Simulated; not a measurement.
# C2H9NSi2: one molecule under many settings

How do the results and run time of C2H9NSi2 respond when the settings are drawn wide?

Program: an electronic-structure code, Gaussian basis. Level of theory: the settings change from run to run. These are calculated values, not measurements.

### Step 1. The geometry

The structure was relaxed beforehand with PBE0-D4 in a triple-zeta def2 set.

SMILES `C=C[SiH2]N[SiH3]`, 14 atoms, charge 0, spin multiplicity 1.

Atoms are counted from 1 here; the program's logs count them from 0.

Bond lengths: C1–C2 1.331 Å, C1–H6 1.087 Å, C1–H7 1.087 Å, C2–Si3 1.858 Å, C2–H8 1.089 Å, Si3–N4 1.727 Å, Si3–H9 1.486 Å, Si3–H10 1.491 Å, N4–Si5 1.725 Å, N4–H11 1.011 Å, Si5–H12 1.483 Å, Si5–H13 1.489 Å, Si5–H14 1.490 Å. Angles: C2–C1–H6 121.4°, C2–C1–H7 122.5°, H6–C1–H7 116.1°, C1–C2–Si3 122.3°, C1–C2–H8 118.3°, Si3–C2–H8 119.4°, C2–Si3–N4 111.8°, C2–Si3–H9 111.5°, C2–Si3–H10 106.0°, N4–Si3–H9 105.8°, N4–Si3–H10 112.3°, H9–Si3–H10 109.5°, Si3–N4–Si5 129.5°, Si3–N4–H11 115.0°, Si5–N4–H11 115.5°, N4–Si5–H12 107.6°, N4–Si5–H13 111.4°, N4–Si5–H14 112.3° and more.

### Step 2. B97/6-31++G**

The input, in.yaml:

```yaml
crystal:
  periodic: [false, false, false]
  atoms:
    - {symbol: C, position_ang: [-2.888223, -0.554073, -0.062069]}
    - {symbol: C, position_ang: [-1.746831, -0.111691, -0.584186]}
    - {symbol: Si, position_ang: [-0.093441, -0.779612, -0.063337]}
    - {symbol: N, position_ang: [0.923782, 0.456753, 0.584172]}
    - {symbol: Si, position_ang: [2.526514, 0.905919, 0.132734]}
    - {symbol: H, position_ang: [-2.899942, -1.333158, 0.696124]}
    - {symbol: H, position_ang: [-3.857727, -0.167278, -0.364746]}
    - {symbol: H, position_ang: [-1.793737, 0.672795, -1.338710]}
    - {symbol: H, position_ang: [0.650622, -1.352170, -1.215293]}
    - {symbol: H, position_ang: [-0.379719, -1.855313, 0.929216]}
    - {symbol: H, position_ang: [0.524722, 0.980090, 1.352104]}
    - {symbol: H, position_ang: [2.907658, 0.084117, -1.042049]}
    - {symbol: H, position_ang: [2.605706, 2.349672, -0.224817]}
    - {symbol: H, position_ang: [3.507517, 0.674748, 1.229755]}
basis:
  gaussian: {orbitals: "6-31++G**"}
hamiltonian: {xc: {name: B97}}
output: {forces: true}
```

Started as:

```
$ dft run in.yaml --threads 4 --pin off --events-out ev --progress --plain --max-ram 10444MiB
```

Standard output:

```text
Functional definition: B97
  name "B97"
  cite "Becke, J. Chem. Phys. 107, 8554 (1997) doi:10.1063/1.475007"
  parameter cx = 0.1943
  parameter cx0 = 0.8094
  parameter cx1 = 0.5073
  parameter cx2 = 0.7481
  parameter css0 = 0.1737
  parameter css1 = 2.3487
  parameter css2 = -2.4868
  parameter cos0 = 0.9454
  parameter cos1 = 0.7471
  parameter cos2 = -4.5961
  exchange = spin_sum(e_x_unif_s*poly(b97_u_x, cx0, cx1, cx2)) + cx*exact_x
  correlation = spin_sum(e_c_pw_same_spin*poly(b97_u_same, css0, css1, css2))
      + integral(e_c_pw_opposite_spin*poly(b97_u_opposite, cos0, cos1, cos2))
1407 factors; integrals over basis functions are off by at most 1.5e-3 eV
mean field evaluation 1: about -19449.1249 eV, gradient 7.7e1 eV
mean field evaluation 2: about -19430.9675 eV, gradient 1.1e2 eV
mean field evaluation 4: about -19462.2175 eV, gradient 8.2e0 eV
mean field evaluation 8: about -19462.5466 eV, gradient 1.8e-1 eV
mean field evaluation 16: about -19462.5467 eV, gradient 7.6e-5 eV
mean field -19462.54668987 eV, -715.2353986649 hartree, gradient 7.6e-5 eV, S^2 0.000000; 0 other end points of the search recorded, 0 dependent functions left out
the calculation of the forces begins
reference -19462.54676142 eV, -715.2354012944 hartree; 28, 28 occupied and 129, 129 virtual orbitals, 1407 factors
Total energy: -19462.54676142 eV, -715.2354012944 hartree
Atom 0 at    -2.888223    -0.554073    -0.062069 Å, force    -0.642001    -0.213139     0.253496 eV/Å
Atom 1 at    -1.746831    -0.111691    -0.584186 Å, force     0.455134     0.249688    -0.302647 eV/Å
Atom 2 at    -0.093441    -0.779612    -0.063337 Å, force    -0.048335    -0.467903    -0.137661 eV/Å
Atom 3 at     0.923782     0.456753     0.584172 Å, force    -0.063636     0.110149     0.147846 eV/Å
Atom 4 at     2.526514     0.905919     0.132734 Å, force     0.517391     0.168081    -0.116791 eV/Å
Atom 5 at    -2.899942    -1.333158     0.696124 Å, force    -0.047340    -0.096288     0.096550 eV/Å
Atom 6 at    -3.857727    -0.167278    -0.364746 Å, force    -0.140259     0.036100    -0.022750 eV/Å
Atom 7 at    -1.793737     0.672795    -1.338710 Å, force    -0.006572     0.110219    -0.104056 eV/Å
Atom 8 at     0.650622    -1.352170    -1.215293 Å, force     0.006033    -0.020459    -0.015681 eV/Å
Atom 9 at    -0.379719    -1.855313     0.929216 Å, force     0.002495    -0.032325     0.020450 eV/Å
Atom 10 at     0.524722     0.980090     1.352104 Å, force    -0.099682     0.134351     0.190520 eV/Å
Atom 11 at     2.907658     0.084117    -1.042049 Å, force     0.018640    -0.007772    -0.020311 eV/Å
Atom 12 at     2.605706     2.349672    -0.224817 Å, force     0.013743     0.033831    -0.009486 eV/Å
Atom 13 at     3.507517     0.674748     1.229755 Å, force     0.034389    -0.004532     0.020521 eV/Å
Dipole moment:    -0.214733     0.120360     0.100048 e Å
```

It took 4.8 s on 4 threads of Arm Neoverse V2, shared host.

Largest force 0.722 eV/Å, dipole 1.28 D.

### Step 3. RPBE/aug-cc-pVDZ

This run has atoms shaken by 0.15 Å, D3(BJ) with three-body dispersion, high accuracy.

The input, in.yaml:

```yaml
crystal:
  periodic: [false, false, false]
  atoms:
    - {symbol: C, position_ang: [-2.830442, -0.520882, 0.078278]}
    - {symbol: C, position_ang: [-1.633732, 0.143898, -0.922978]}
    - {symbol: Si, position_ang: [-0.374224, -1.037147, 0.116480]}
    - {symbol: N, position_ang: [1.182271, 0.386654, 0.598009]}
    - {symbol: Si, position_ang: [2.340846, 1.050900, 0.066955]}
    - {symbol: H, position_ang: [-2.913400, -1.458450, 0.682012]}
    - {symbol: H, position_ang: [-3.777259, -0.245265, -0.421929]}
    - {symbol: H, position_ang: [-1.648302, 0.715345, -1.155343]}
    - {symbol: H, position_ang: [1.112802, -1.395242, -1.421648]}
    - {symbol: H, position_ang: [-0.361115, -1.905808, 0.954519]}
    - {symbol: H, position_ang: [0.390537, 0.824423, 1.510153]}
    - {symbol: H, position_ang: [2.775702, 0.303611, -0.983120]}
    - {symbol: H, position_ang: [2.528420, 2.259893, -0.436241]}
    - {symbol: H, position_ang: [3.528923, 0.582193, 1.156720]}
basis:
  gaussian: {orbitals: aug-cc-pVDZ}
hamiltonian: {xc: {name: RPBE}, dispersion: d3bjatm}
accuracy: high
output: {forces: true}
```

The command is unchanged.

Standard output:

```text
Functional definition: RPBE
  name "RPBE"
  cite "Hammer, Hansen & Nørskov, Phys. Rev. B 59, 7413 (1999) doi:10.1103/PhysRevB.59.7413"
  cite "Perdew, Burke & Ernzerhof, Phys. Rev. Lett. 77, 3865 (1996) doi:10.1103/PhysRevLett.77.3865"
  parameter kappa = 0.804
  parameter beta = 0.06672455060314922
  exchange = rpbe_x(kappa = kappa, mu = beta*pi^2/3)
  correlation = pbe_c(beta = beta)
4100 factors; integrals over basis functions are off by at most 3.6e-9 eV
mean field evaluation 1: about -19399.0640 eV, gradient 1.2e2 eV
mean field evaluation 2: about -19096.5341 eV, gradient 2.6e2 eV
mean field evaluation 4: about -19425.7165 eV, gradient 7.0e1 eV
mean field evaluation 8: about -19441.2359 eV, gradient 3.0e0 eV
mean field evaluation 16: about -19441.2733 eV, gradient 1.3e-3 eV
mean field evaluation 32: about -19439.7786 eV, gradient 8.1e0 eV
mean field -19441.27326872 eV, -714.4536148572 hartree, gradient 2.2e-8 eV, S^2 0.000000; 1 other end points of the search recorded, 0 dependent functions left out
the calculation of the forces begins
reference -19441.27327845 eV, -714.4536152146 hartree; 28, 28 occupied and 176, 176 virtual orbitals, 4100 factors
Total energy: -19443.21838144 eV, -714.5250964312 hartree
Atom 0 at    -2.830442    -0.520882     0.078278 Å, force     1.964233     3.105081    -5.409193 eV/Å
Atom 1 at    -1.633732     0.143898    -0.922978 Å, force    -0.178131   -82.868252    39.315778 eV/Å
Atom 2 at    -0.374224    -1.037147     0.116480 Å, force     5.286409    11.074325   -11.916649 eV/Å
Atom 3 at     1.182271     0.386654     0.598009 Å, force   -19.819158    -7.648072     9.594573 eV/Å
Atom 4 at     2.340846     1.050900     0.066955 Å, force    13.556915     3.233924    -1.087047 eV/Å
Atom 5 at    -2.913400    -1.458450     0.682012 Å, force     0.888731     0.335633    -0.415724 eV/Å
Atom 6 at    -3.777259    -0.245265    -0.421929 Å, force    -0.426610     0.236651     0.896126 eV/Å
Atom 7 at    -1.648302     0.715345    -1.155343 Å, force    -2.428027    76.618648   -31.806027 eV/Å
Atom 8 at     1.112802    -1.395242    -1.421648 Å, force    -2.052001    -0.171865     1.832807 eV/Å
Atom 9 at    -0.361115    -1.905808     0.954519 Å, force    -0.810767    -6.735819     6.838520 eV/Å
Atom 10 at     0.390537     0.824423     1.510153 Å, force     3.225596    -0.932184    -2.864750 eV/Å
Atom 11 at     2.775702     0.303611    -0.983120 Å, force     1.027595    -2.118112    -2.973501 eV/Å
Atom 12 at     2.528420     2.259893    -0.436241 Å, force     0.248771     4.743543    -1.204709 eV/Å
Atom 13 at     3.528923     0.582193     1.156720 Å, force    -0.483557     1.126499    -0.800205 eV/Å
Dipole moment:    -1.312487    -0.197526     0.272233 e Å
```

Run time: 13 s. Hardware: 4 threads of Arm Neoverse V2, shared host; peak memory 1.2 GiB.

Largest force 91.722 eV/Å, dipole 6.51 D.

### Step 4. revPBE0/aug-cc-pVTZ

This run has D4 dispersion.

The input, in.yaml:

```yaml
crystal:
  periodic: [false, false, false]
  atoms:
    - {symbol: C, position_ang: [-2.888223, -0.554073, -0.062069]}
    - {symbol: C, position_ang: [-1.746831, -0.111691, -0.584186]}
    - {symbol: Si, position_ang: [-0.093441, -0.779612, -0.063337]}
    - {symbol: N, position_ang: [0.923782, 0.456753, 0.584172]}
    - {symbol: Si, position_ang: [2.526514, 0.905919, 0.132734]}
    - {symbol: H, position_ang: [-2.899942, -1.333158, 0.696124]}
    - {symbol: H, position_ang: [-3.857727, -0.167278, -0.364746]}
    - {symbol: H, position_ang: [-1.793737, 0.672795, -1.338710]}
    - {symbol: H, position_ang: [0.650622, -1.352170, -1.215293]}
    - {symbol: H, position_ang: [-0.379719, -1.855313, 0.929216]}
    - {symbol: H, position_ang: [0.524722, 0.980090, 1.352104]}
    - {symbol: H, position_ang: [2.907658, 0.084117, -1.042049]}
    - {symbol: H, position_ang: [2.605706, 2.349672, -0.224817]}
    - {symbol: H, position_ang: [3.507517, 0.674748, 1.229755]}
basis:
  gaussian: {orbitals: aug-cc-pVTZ}
hamiltonian: {xc: {name: revPBE0}, dispersion: d4}
output: {forces: true}
```

Launched as before.

Standard output:

```text
Functional definition: revPBE0
  name "revPBE0"
  cite "Zhang & Yang, Phys. Rev. Lett. 80, 890 (1998) doi:10.1103/PhysRevLett.80.890"
  cite "Adamo & Barone, J. Chem. Phys. 110, 6158 (1999) doi:10.1063/1.478522"
  cite "Perdew, Burke & Ernzerhof, Phys. Rev. Lett. 77, 3865 (1996) doi:10.1103/PhysRevLett.77.3865"
  parameter a = 0.25
  parameter kappa = 1.245
  parameter beta = 0.06672455060314922
  exchange = (1 - a)*pbe_x(kappa = kappa, mu = beta*pi^2/3) + a*exact_x
  correlation = pbe_c(beta = beta)
1883 factors; their error is unknown
mean field evaluation 1: about -19452.1416 eV, gradient 7.5e1 eV
mean field evaluation 2: about -19439.6743 eV, gradient 1.0e2 eV
mean field evaluation 4: about -19463.7224 eV, gradient 7.0e0 eV
mean field evaluation 8: about -19463.8402 eV, gradient 1.5e-1 eV
mean field evaluation 16: about -19463.9141 eV, gradient 1.0e-4 eV
mean field -19463.91406612 eV, -715.2856488150 hartree, gradient 2.3e-5 eV, S^2 0.000000; 0 other end points of the search recorded, 0 dependent functions left out
the calculation of the forces begins
reference -19463.91414680 eV, -715.2856517800 hartree; 28, 28 occupied and 417, 417 virtual orbitals, 1883 factors
Total energy: -19464.64731057 eV, -715.3125950515 hartree
Atom 0 at    -2.888223    -0.554073    -0.062069 Å, force    -0.127401    -0.054238     0.060989 eV/Å
Atom 1 at    -1.746831    -0.111691    -0.584186 Å, force    -0.015550     0.122039    -0.112167 eV/Å
Atom 2 at    -0.093441    -0.779612    -0.063337 Å, force    -0.025360    -0.164160    -0.039197 eV/Å
Atom 3 at     0.923782     0.456753     0.584172 Å, force    -0.109596     0.141222     0.194064 eV/Å
Atom 4 at     2.526514     0.905919     0.132734 Å, force     0.154761     0.044278    -0.045449 eV/Å
Atom 5 at    -2.899942    -1.333158     0.696124 Å, force    -0.005271     0.009873    -0.010297 eV/Å
Atom 6 at    -3.857727    -0.167278    -0.364746 Å, force     0.005864    -0.004199     0.005513 eV/Å
Atom 7 at    -1.793737     0.672795    -1.338710 Å, force     0.000130    -0.008183     0.009061 eV/Å
Atom 8 at     0.650622    -1.352170    -1.215293 Å, force     0.029967    -0.031611    -0.048256 eV/Å
Atom 9 at    -0.379719    -1.855313     0.929216 Å, force    -0.001551    -0.051538     0.042344 eV/Å
Atom 10 at     0.524722     0.980090     1.352104 Å, force     0.016987    -0.023419    -0.036692 eV/Å
Atom 11 at     2.907658     0.084117    -1.042049 Å, force     0.020517    -0.034787    -0.052699 eV/Å
Atom 12 at     2.605706     2.349672    -0.224817 Å, force     0.007359     0.068020    -0.018154 eV/Å
Atom 13 at     3.507517     0.674748     1.229755 Å, force     0.049143    -0.013296     0.050941 eV/Å
Dipole moment:    -0.228686     0.120793     0.102617 e Å
```

Run time: 13 s. Hardware: 4 threads of Arm Neoverse V2, shared host; peak memory 2.4 GiB.

Largest force 0.264 eV/Å, dipole 1.34 D.

### Step 5. rPW86-PBE/def2-TZVPD

Changes to in.yaml since step 4:

```diff
@@ -18,4 +18,3 @@
 basis:
-  gaussian: {orbitals: aug-cc-pVTZ}
-hamiltonian: {xc: {name: revPBE0}, dispersion: d4}
-output: {forces: true}
+  gaussian: {orbitals: def2-TZVPD}
+hamiltonian: {xc: {name: rPW86-PBE}}
```

Launched as before.

Standard output:

```text
Functional definition: rPW86-PBE
  name "rPW86-PBE"
  cite "Murray, Lee & Langreth, J. Chem. Theory Comput. 5, 2754 (2009) doi:10.1021/ct900365q"
  cite "Perdew, Burke & Ernzerhof, Phys. Rev. Lett. 77, 3865 (1996) doi:10.1103/PhysRevLett.77.3865"
  parent pbe
  exchange = rpw86_x
  correlation = pbe_c
1536 factors; their error is unknown
mean field evaluation 1: about -19474.4305 eV, gradient 9.5e1 eV
mean field evaluation 2: about -19419.2457 eV, gradient 1.6e2 eV
mean field evaluation 4: about -19492.2148 eV, gradient 2.0e1 eV
mean field evaluation 8: about -19493.2307 eV, gradient 1.5e-1 eV
mean field evaluation 16: about -19493.1944 eV, gradient 5.9e-4 eV
mean field -19493.19435137 eV, -716.3616794512 hartree, gradient 7.7e-5 eV, S^2 0.000000; 0 other end points of the search recorded, 0 dependent functions left out
reference -19493.19451322 eV, -716.3616853989 hartree; 28, 28 occupied and 250, 250 virtual orbitals, 1536 factors
Total energy: -19493.19451322 eV, -716.3616853989 hartree
```

Wall time 8 s (4 threads of Arm Neoverse V2, shared host).

### Step 6. B97M-V/6-31G

Options: multiplicity 3, atoms shaken by 0.08 Å.

The input, in.yaml:

```yaml
crystal:
  periodic: [false, false, false]
  atoms:
    - {symbol: C, position_ang: [-2.918630, -0.584569, -0.018414]}
    - {symbol: C, position_ang: [-1.787602, -0.022424, -0.516406]}
    - {symbol: Si, position_ang: [-0.108130, -0.825993, -0.087658]}
    - {symbol: N, position_ang: [0.958189, 0.436292, 0.618430]}
    - {symbol: Si, position_ang: [2.617081, 0.850577, 0.114399]}
    - {symbol: H, position_ang: [-2.935379, -1.392590, 0.592399]}
    - {symbol: H, position_ang: [-3.993605, -0.207972, -0.374468]}
    - {symbol: H, position_ang: [-1.764063, 0.684768, -1.310214]}
    - {symbol: H, position_ang: [0.616479, -1.474956, -1.187360]}
    - {symbol: H, position_ang: [-0.406792, -1.780807, 0.930774]}
    - {symbol: H, position_ang: [0.585786, 0.895602, 1.292665]}
    - {symbol: H, position_ang: [2.868554, 0.001723, -1.106968]}
    - {symbol: H, position_ang: [2.560038, 2.226164, -0.242874]}
    - {symbol: H, position_ang: [3.498159, 0.643062, 1.216806]}
basis:
  gaussian: {orbitals: 6-31G}
magnetization: {spin_polarized: true, initial_magnetization: 2}
hamiltonian: {xc: {name: B97M-V}}
output: {forces: true}
```

Same command.

Standard output:

```text
Functional definition: B97M-V
  name "B97M-V"
  cite "Mardirossian & Head-Gordon, J. Chem. Phys. 142, 074111 (2015) doi:10.1063/1.4907719"
  cite "Becke, J. Chem. Phys. 107, 8554 (1997) doi:10.1063/1.475007"
  cite "Vydrov & Van Voorhis, J. Chem. Phys. 133, 244103 (2010) doi:10.1063/1.3521275"
  # Of w^i u^j: cxij and so on, Table III.
  parameter cx00 = 1.000
  parameter cx01 = 1.308
  parameter cx02 = 1.901
  parameter cx10 = 0.416
  parameter cx11 = 3.070
  parameter css00 = 1.000
  parameter css02 = -1.855
  parameter css10 = -5.668
  parameter css32 = -20.497
  parameter css42 = -20.364
  parameter cos00 = 1.000
  parameter cos01 = 1.573
  parameter cos03 = -6.298
  parameter cos10 = 2.535
  parameter cos32 = -6.427
  parameter b = 6.0
  parameter c = 0.01
  gx(w, u) = cx00 + cx01*u + cx02*u^2 + (cx10 + cx11*u)*w
  gss(w, u) = css00 + css02*u^2 + css10*w + (css32*w^3 + css42*w^4)*u^2
  gos(w, u) = cos00 + cos01*u + cos03*u^3 + cos10*w + cos32*w^3*u^2
  exchange = spin_sum(e_x_unif_s*gx(b97_w, b97_u_x))
  correlation = spin_sum(e_c_pw_mod_same_spin*gss(b97_w, b97_u_same))
      + integral(e_c_pw_mod_opposite_spin*gos(b97_w_opposite, b97_u_opposite)) + vv10(b, c)
954 factors; integrals over basis functions are off by at most 2.4e-4 eV
mean field evaluation 1: about -19439.5631 eV, gradient 4.8e1 eV
mean field evaluation 2: about -19334.5300 eV, gradient 1.1e2 eV
mean field evaluation 4: about -19442.3363 eV, gradient 3.7e1 eV
mean field evaluation 8: about -19453.0496 eV, gradient 2.9e0 eV
mean field evaluation 16: about -19453.0946 eV, gradient 1.9e-3 eV
mean field evaluation 32: about -19453.0341 eV, gradient 1.8e0 eV
mean field -19453.09462173 eV, -714.8880415673 hartree, gradient 5.4e-5 eV, S^2 2.007579; 3 other end points of the search recorded, 0 dependent functions left out
the calculation of the forces begins
reference -19453.09468337 eV, -714.8880438325 hartree; 29, 27 occupied and 42, 44 virtual orbitals, 954 factors
Total energy: -19453.09468337 eV, -714.8880438325 hartree
Atom 0 at    -2.918630    -0.584569    -0.018414 Å, force    -9.358597     0.675085    -0.040227 eV/Å
Atom 1 at    -1.787602    -0.022424    -0.516406 Å, force     7.526797     1.709873    -1.947775 eV/Å
Atom 2 at    -0.108130    -0.825993    -0.087658 Å, force    -0.408846     1.927675    -0.398466 eV/Å
Atom 3 at     0.958189     0.436292     0.618430 Å, force     3.013695    -4.480026    -6.083703 eV/Å
Atom 4 at     2.617081     0.850577     0.114399 Å, force    -1.766274    -1.140761    -0.752469 eV/Å
Atom 5 at    -2.935379    -1.392590     0.592399 Å, force    -0.042871    -2.391264     1.826040 eV/Å
Atom 6 at    -3.993605    -0.207972    -0.374468 Å, force     2.438219    -1.007926     0.789980 eV/Å
Atom 7 at    -1.764063     0.684768    -1.310214 Å, force    -0.305090     0.643164    -0.459098 eV/Å
Atom 8 at     0.616479    -1.474956    -1.187360 Å, force     0.507483    -0.198501    -0.484336 eV/Å
Atom 9 at    -0.406792    -1.780807     0.930774 Å, force    -0.380220    -1.202999     1.048306 eV/Å
Atom 10 at     0.585786     0.895602     1.292665 Å, force    -3.107292     3.999145     5.781646 eV/Å
Atom 11 at     2.868554     0.001723    -1.106968 Å, force     0.235624     0.077715     0.244906 eV/Å
Atom 12 at     2.560038     2.226164    -0.242874 Å, force     0.417116     1.626287    -0.469818 eV/Å
Atom 13 at     3.498159     0.643062     1.216806 Å, force     1.230256    -0.237468     0.945014 eV/Å
Dipole moment:     0.043756     0.103258     0.016783 e Å
```

Run time: 7 s. Hardware: 4 threads of Arm Neoverse V2, shared host.

Largest force 9.383 eV/Å, dipole 0.54 D, ⟨S²⟩ 2.008.

(Continued in part 2 of 2.)
